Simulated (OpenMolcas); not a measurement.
**Pa⁴⁺ among point charges: CASSCF and CASPT2 levels and susceptibility**

Aim: the splitting of the states of Pa⁴⁺ in the field of 6 point charges, its lowest levels with spin-orbit coupling and its magnetic susceptibility.

Program: OpenMolcas 26.06. Level of theory: state-averaged CASSCF and CASPT2, spin-orbit coupling by RASSI with atomic mean-field integrals. These are calculated values, not measurements, unless marked.

### Step 1. Starting point

- Species: Pa⁴⁺ (protactinium, Z = 91, 87 electrons)
- Basis: ANO-RCC-VTZP [9s8p6d4f2g1h], 120 functions
- Scalar Hamiltonian: DKH2, point nucleus
- Inactive shells: 1s 2s 2p 3s 3p 3d 4s 4p 4d 4f 5s 5p 5d 6s 6p
- Active space: 1 electron in 7 orbitals (5f)
- Some configurations of this space: 5f
- Orbitals: optimised for the highest spin of each parity, averaged over all roots

Outer shells as boxes (Hund's rule):

5f
```
5f [↑ ][  ][  ][  ][  ][  ][  ]
```

The ion sits among 6 point charges of -2 e arranged as an octahedron (Oh), 2.98 Å from the ion.

The work runs as a chain of OpenMolcas steps in one folder; each step below is one input file. Labels, J, g values, rates, χT and fits are worked out afterwards by a script from the matrices that RASSI stores. The input lists half of the charges; inversion (Group=XYZ) makes the rest.

### Step 2. One- and two-electron integrals

Input file a.inp:

```
&GATEWAY
Coord
1

Pa 0.0 0.0 0.0
Basis=ANO-RCC-VTZP
Group=XYZ
NoMove
AngMom=0.0 0.0 0.0
AMFI
XField
3 Angstrom 0
2.980000 0.000000 0.000000 -2.000000
0.000000 2.980000 0.000000 -2.000000
0.000000 0.000000 2.980000 -2.000000
&SEWARD
```

The run is started by

```sh
$ OMP_NUM_THREADS=1 MOLCAS_MEM=2252 MOLCAS_PROJECT=a pymolcas a.inp > a.log
```

The log of the run:

```text
Basis set label: PA.ANO-RCC...9S8P6D4F2G1H.

      Electronic valence basis set:
      ------------------
      Associated Effective Charge  91.000000 au
      Associated Actual Charge     91.000000 au
      Nuclear Model: Point charge

      Shell  nPrim  nBasis  Cartesian Spherical Contaminant
         s      27       9        X
         p      24       8        X
         d      18       6                 X
         f      14       4                 X
         g       6       2                 X
         h       3       1                 X
                  Relativistic Douglas-Kroll-Hess integrals:
                    - DKH order of Hamiltonian: 2
                    - DKH order of Properties : 0
                  Atomic mean-field integrals
```

### Step 3. Reference wave functions, doublets of odd parity, 7 roots

Input file a.inp:

```
&RASSCF
FileOrb=start.orb
Symmetry=2
Spin=2
nActEl=1 0 0
Inactive=21 22
Ras2=0 7
CIRoot=7 7 1
SDav=7
CIMx=300
Iter=120 100
PrWF=0.3
OrbListing=Nothing
MaxOrb=0
>>> COPY $Project.JobIph JOB001
```

start.orb holds the contracted functions of the basis, ordered by shell, or the orbitals of the step before.

The log of the run:

```text
Wave function specifications:
      -----------------------------

      Number of closed shell electrons          86
      Number of electrons in active shells       1
      Max number of holes in RAS1 space          0
      Max nr of electrons in RAS3 space          0
      Number of inactive orbitals               43
      Number of active orbitals                  7
      Number of secondary orbitals              70
      Spin quantum number                      0.5
      State symmetry                             2
Orbital specifications:
      -----------------------

      Symmetry species                           1   2
                                                ag  au
      Frozen orbitals                            0   0
      Inactive orbitals                         21  22
      Active orbitals                            0   7
      RAS1 orbitals                              0   0
      RAS2 orbitals                              0   7
      RAS3 orbitals                              0   0
      Secondary orbitals                        36  34
      Deleted orbitals                           0   0
      Number of basis functions                 57  63
      Number of CSFs                             7
      Number of root(s) required                 7
      Iter CI   SX   CI       RASSCF       Energy    max ROT     max BLB   max BLB  Level Ln srch  Step   QN
          iter iter root      energy       change     param      element    value   shift minimum  type update
 Nr of preliminary CI iterations:   1
      Total energies have been shifted. Add               -27000.00 au
        1   1   11    0  -183.85847288    0.00E+00  -1.63E-01*  21  31 2  2.12E-01*  0.13   0.00    SX    NO
        2   1   11    0  -183.94422038   -8.57E-02*  3.83E-02   17  31 1  6.78E-02*  0.28   0.00    SX    NO
        3   1   10    0  -183.95067005   -6.45E-03*  1.10E-02   13  26 2  1.80E-02*  0.24   0.00    SX    NO
        4   1   10    0  -183.95140111   -7.31E-04*  4.78E-03   16  30 1  7.89E-03*  0.25   0.00    SX    NO
        5   1    9    0  -183.95149845   -9.73E-05*  1.09E-03   18  32 1 -2.65E-03*  0.25   0.74    QN   YES
        6   1    7    0  -183.95151358   -1.51E-05* -8.02E-05   22  32 2  2.56E-04*  0.25   1.03    QN   YES
        7   1    6    0  -183.95151375   -1.65E-07* -3.35E-05   22  26 2  1.05E-04*  0.25   1.42    LS   YES
        8   1    7    0  -183.95151376   -1.57E-08*  7.83E-05   22  26 2  5.69E-05   0.25   1.00    QN   YES
        9   1    6    0  -183.95151377   -1.09E-08*  2.41E-05   22  32 2 -2.19E-05   0.25   1.08    QN   YES
       10   1    5    0  -183.95151377   -1.79E-09   3.08E-06   21  24 1  5.58E-06   0.25   1.07    QN   YES
      Convergence after 10 iterations
       11   1    5    0  -183.95151377   -1.31E-10   3.08E-06   13  26 2  4.98E-07   0.25   1.07    QN   YES
      Natural orbitals and occupation numbers for root  1
      sym 2:   0.000000   1.000000   0.000000   0.000000   0.000000  -0.000000  -0.000000
      Natural orbitals and occupation numbers for root  2
      sym 2:   0.000000   0.000000   0.000000   0.000000   0.000000   0.000000   1.000000
      Natural orbitals and occupation numbers for root  3
      sym 2:  -0.000000   1.000000   0.000000   0.000000  -0.000000   0.000000   0.000000
::    RASSCF root number  1 Total energy: -27183.95527344
::    RASSCF root number  2 Total energy: -27183.95235639
::    RASSCF root number  3 Total energy: -27183.95235639
::    RASSCF root number  4 Total energy: -27183.95235639
::    RASSCF root number  5 Total energy: -27183.94941794
::    RASSCF root number  6 Total energy: -27183.94941794
::    RASSCF root number  7 Total energy: -27183.94941794
```

### Step 4. RASSI: spin-orbit coupling between the states

Input file a.inp:

```
&RASSI
NrOfJobIphs=1 7
1 2 3 4 5 6 7
IphNames
JOB001
EJob
SpinOrbit
DIPRint=1.0
SOCoupling=1000.0
Subsets=2
Property=9
'ANGMOM' 1 'ANGMOM' 2 'ANGMOM' 3 'MLTPL  1' 1 'MLTPL  1' 2 'MLTPL  1' 3
'AMFI' 1 'AMFI' 2 'AMFI' 3
SOProperty=3
'ANGMOM' 1 'ANGMOM' 2 'ANGMOM' 3
```

The run is started by

```sh
$ OMP_NUM_THREADS=1 MOLCAS_MEM=2252 MOLCAS_PROJECT=a pymolcas a.inp > a.log
```

The log of the run:

```text
SPIN-FREE ENERGIES:
  (Shifted by EMIN (a.u.) =     -27183.9552734414)

 SF State       Relative EMIN(au)   Rel lowest level(eV)    D:o, cm**(-1)      L_eff

     1             0.0000000000        0.0000000000              0.0000         3.0
     2             0.0029170524        0.0793770388            640.2190         3.0
     3             0.0029170524        0.0793770388            640.2190         3.0
     4             0.0029170524        0.0793770388            640.2190         3.0
     5             0.0058555045        0.1593363955           1285.1347         3.0
     6             0.0058555045        0.1593363955           1285.1347         3.0
     7             0.0058555045        0.1593363955           1285.1347         3.0
     Dipole printing threshold changed to   1.00000000E+00
Eigenvalues of complex Hamiltonian:
   -----------------------------------
  (Shifted by EMIN (a.u.) =     -27183.9552734414)

 SO State       Relative EMIN(au)   Rel lowest level(eV)    D:o, cm**(-1)     J-value

     1            -0.0149423942        0.0000000000              0.0000         2.0
     2            -0.0149423942        0.0000000000              0.0000         2.0
     3            -0.0119000569        0.0827862153            667.7159         2.5
     4            -0.0119000569        0.0827862153            667.7159         2.5
     5            -0.0119000567        0.0827862212            667.7159         1.4
     6            -0.0119000567        0.0827862212            667.7159         1.4
     7             0.0137144135        0.7797914641           6289.4423         2.8
     8             0.0137144135        0.7797914641           6289.4423         2.8
     9             0.0165036570        0.8556906452           6901.6105         3.1
    10             0.0165036570        0.8556906452           6901.6105         3.1
    11             0.0165036575        0.8556906574           6901.6106         2.5
    12             0.0165036575        0.8556906574           6901.6106         2.5
    13             0.0183384505        0.9056179190           7304.3011         2.8
    14             0.0183384505        0.9056179190           7304.3011         2.8
Weights of the five most important spin-orbit-free states for each spin-orbit state.

 SO State  Total energy (au)           Spin-free states, spin, and weights
 -------------------------------------------------------------------------------------------------------
    1        -0.014942       1 0.5  0.4786    2 0.5  0.1738    4 0.5  0.1738    3 0.5  0.1738    5 0.5  0.0000
    2        -0.014942       1 0.5  0.4786    2 0.5  0.1738    4 0.5  0.1738    3 0.5  0.1738    5 0.5  0.0000
    3        -0.011900       6 0.5  0.3950    4 0.5  0.1617    2 0.5  0.1488    5 0.5  0.1203    3 0.5  0.0949
    4        -0.011900       6 0.5  0.3950    4 0.5  0.1617    2 0.5  0.1488    5 0.5  0.1203    3 0.5  0.0949
    5        -0.011900       7 0.5  0.3171    5 0.5  0.2761    3 0.5  0.1753    2 0.5  0.1215    4 0.5  0.1086
    6        -0.011900       7 0.5  0.3171    5 0.5  0.2761    3 0.5  0.1753    2 0.5  0.1215    4 0.5  0.1086
    7         0.013714       1 0.5  0.5214    3 0.5  0.1595    4 0.5  0.1595    2 0.5  0.1595    5 0.5  0.0000
    8         0.013714       1 0.5  0.5214    3 0.5  0.1595    4 0.5  0.1595    2 0.5  0.1595    5 0.5  0.0000
    9         0.016504       3 0.5  0.2613    7 0.5  0.2091    5 0.5  0.1960    2 0.5  0.1701    4 0.5  0.1632
   10         0.016504       3 0.5  0.2614    7 0.5  0.2091    5 0.5  0.1960    2 0.5  0.1701    4 0.5  0.1632
   11         0.016504       6 0.5  0.2700    4 0.5  0.2332    2 0.5  0.2263    3 0.5  0.1351    5 0.5  0.0742
   12         0.016504       6 0.5  0.2700    4 0.5  0.2332    2 0.5  0.2263    3 0.5  0.1351    5 0.5  0.0742
```

Time for these steps: 4.8 s (1 thread, shared host).

Spin-free states, with their symmetry labels:

| state | degeneracy | E (cm-1) | free-ion L (%) |
| --- | --- | --- | --- |
| 2A2 | 1 | 0 | F (100) |
| 2T2 | 3 | 640 | F (100) |
| 2T1 | 3 | 1285 | F (100) |

With spin-orbit coupling:

| E (cm-1) | Degeneracy | Label | 2S+1 | J | abs mJ (%) | g |
| --- | --- | --- | --- | --- | --- | --- |
| 0.0 | 2 | Γ7 | 2 | 2.50 | 3/2 (83) | 1.35 1.35 1.35 |
| 667.7 | 4 | Γ8 | 2 | 2.50 | 1/2 (50) |  |
| 6289 | 2 | Γ7 | 2 | 3.50 | 5/2 (75) | 3.35 3.35 3.35 |
| 6902 | 4 | Γ8 | 2 | 3.50 | 3/2 (37) |  |
| 7304 | 2 | Γ6 | 2 | 3.50 | 1/2 (58) | 2.67 2.67 2.67 |

Principal g values are given for doublets only; a zero marks a field direction without first-order Zeeman splitting.

Powder χT (cm³ K/mol): 0.17 at 2 K, 0.18 at 5 K, 0.18 at 10 K, 0.20 at 20 K, 0.24 at 50 K, 0.30 at 100 K, 0.36 at 150 K, 0.43 at 200 K, 0.49 at 250 K, 0.54 at 300 K.

Stevens parameters of the J = 5/2 multiplet, 668 cm⁻¹ wide (cm⁻¹): B40 = 1.852e+00, B44 = 9.294e+00.

### Step 5. CASPT2: IPEA 0.25, imaginary shift 0.1 (closed shells correlated: 6s 6p)

Input file a.inp:

```
>>> COPY JOB001 $Project.JobIph
&CASPT2
Multistate=7 1 2 3 4 5 6 7
NoMult
Frozen=20 19
IPEA=0.25
Imaginary=0.1
MaxIter=60
WThr=0.0 0.3 0.05
PrWF=0.5
NoMix
```

The log of the run:

```text
Orbital specifications:
      -----------------------

      Symmetry species                           1   2
                                                ag  au
      Frozen orbitals                           20  19
      Inactive orbitals                          1   3
      Active orbitals                            0   7
      Secondary orbitals                        36  34
      Deleted orbitals                           0   0
      Number of basis functions                 57  63
Type of calculation                        SS-CASPT2
      Fock operator                              state-specific
      IPEA shift                                 0.25
      Real shift                                 0.00
      Imaginary shift                            0.10
      The input orbitals will be transformed to quasi-canonical
Reference energy:      -27183.9552734414
      E2 (Non-variational):      -0.1957705451
      Shift correction:          -0.0001574685
      E2 (Variational):          -0.1959280136
      Total energy:          -27184.1512014550
      Residual norm:              0.0000001366
      Reference weight:           0.95084
      Contributions to the CASPT2 correlation energy
      Active & Virtual Only:          0.0000000000
      One Inactive Excited:          -0.0440977784
      Two Inactive Excited:          -0.1516727667
Reference energy:      -27183.9523563891
      E2 (Non-variational):      -0.1970985993
      Shift correction:          -0.0001663303
      E2 (Variational):          -0.1972649296
      Total energy:          -27184.1496213186
      Residual norm:              0.0000001872
      Reference weight:           0.94982
      Contributions to the CASPT2 correlation energy
      Active & Virtual Only:         -0.0000000000
      One Inactive Excited:          -0.0454563903
      Two Inactive Excited:          -0.1516422090
::    CASPT2 Root  1     Total energy: -27184.15120146
::    CASPT2 Root  2     Total energy: -27184.14962132
::    CASPT2 Root  3     Total energy: -27184.14963539
::    CASPT2 Root  4     Total energy: -27184.14959407
::    CASPT2 Root  5     Total energy: -27184.14615011
::    CASPT2 Root  6     Total energy: -27184.14576344
::    CASPT2 Root  7     Total energy: -27184.14614997
```

This run: 4.5 s of run time, 1 thread, shared host.

SS-CASPT2: lowest energy less the reference's lowest, -0.1959 hartree; reference weights 0.950 to 0.951.

States without spin-orbit coupling:

| state | degeneracy | E (cm-1) | free-ion L (%) |
| --- | --- | --- | --- |
| 2A2 | 1 | 0 | F (100) |
| 2T2 | 3 | 348 | F (100) |
| 2T1 | 3 | 1137 | F (100) |

With spin-orbit coupling:

| E (cm-1) | Degeneracy | Label | 2S+1 | J | abs mJ (%) | g |
| --- | --- | --- | --- | --- | --- | --- |
| 0 | 2 | Γ7 | 2 | 2.50 | 3/2 (83) | 1.39 1.39 1.39 |
| 620 | 4 | Γ8 | 2 | 2.50 | 1/2 (50) |  |
| 6310 | 2 | Γ7 | 2 | 3.50 | 5/2 (75) | 3.39 3.39 3.39 |
| 6820 | 4 | Γ8 | 2 | 3.50 | 3/2 (37) |  |
| 7310 | 2 | Γ6 | 2 | 3.50 | 1/2 (58) | 2.67 2.67 2.67 |

Powder χT (cm³ K/mol): 0.18 at 2 K, 0.19 at 5 K, 0.19 at 10 K, 0.21 at 20 K, 0.25 at 50 K, 0.32 at 100 K, 0.39 at 150 K, 0.45 at 200 K, 0.51 at 250 K, 0.57 at 300 K.

### Step 6. The methods side by side

A. CASSCF
B. SS-CASPT2, IPEA 0.25, imaginary shift 0.1 (closed shells correlated: 6s 6p)

| method | ground state | first state of that spin (cm-1) | first gap with spin-orbit (cm-1) | χT at 300 K |
| --- | --- | --- | --- | --- |
| A | 2A2 | 2T2 640.2 | 667.7 | 0.54 |
| B | 2A2 | 2T2 347.8 | 616.1 | 0.57 |

### Step 7. Results

| quantity | value |
| --- | --- |
| method | SS-CASPT2, IPEA 0.25, imaginary shift 0.1 (closed shells correlated: 6s 6p) |
| spin-free ground state | 2A2, 1-fold in its orbital part |
| first state of the same spin within the active space | 2T2 at 348 cm⁻¹ |
| lowest level | 2-fold Γ7, g = 1.39, 1.39, 1.39 |
| next level | 616.1 cm⁻¹ |
| χT at 300 K | 0.57 cm³ K/mol |
| effective moment at 300 K | 2.13 μB |

Cost by method:

| method | time of its own steps | time with the reference |
| --- | --- | --- |
| A. CASSCF | 4.8 s | 4.8 s |
| B. SS-CASPT2, IPEA 0.25, imaginary shift 0.1, +6s 6p | 4.5 s | 9.3 s |

Times are of one thread on a shared host.

In words: The spin-free ground state (2A2) comes to 100 % from free-ion F terms and keeps the highest spin of the shell. CASPT2 does not keep the components of a term degenerate, and the means are used. This is an electrostatic model: the charges have no orbitals.

Of two timed runs behind this, the shorter took 4.5 s of wall time and the longer 4.8 s, on one thread (processor not recorded).
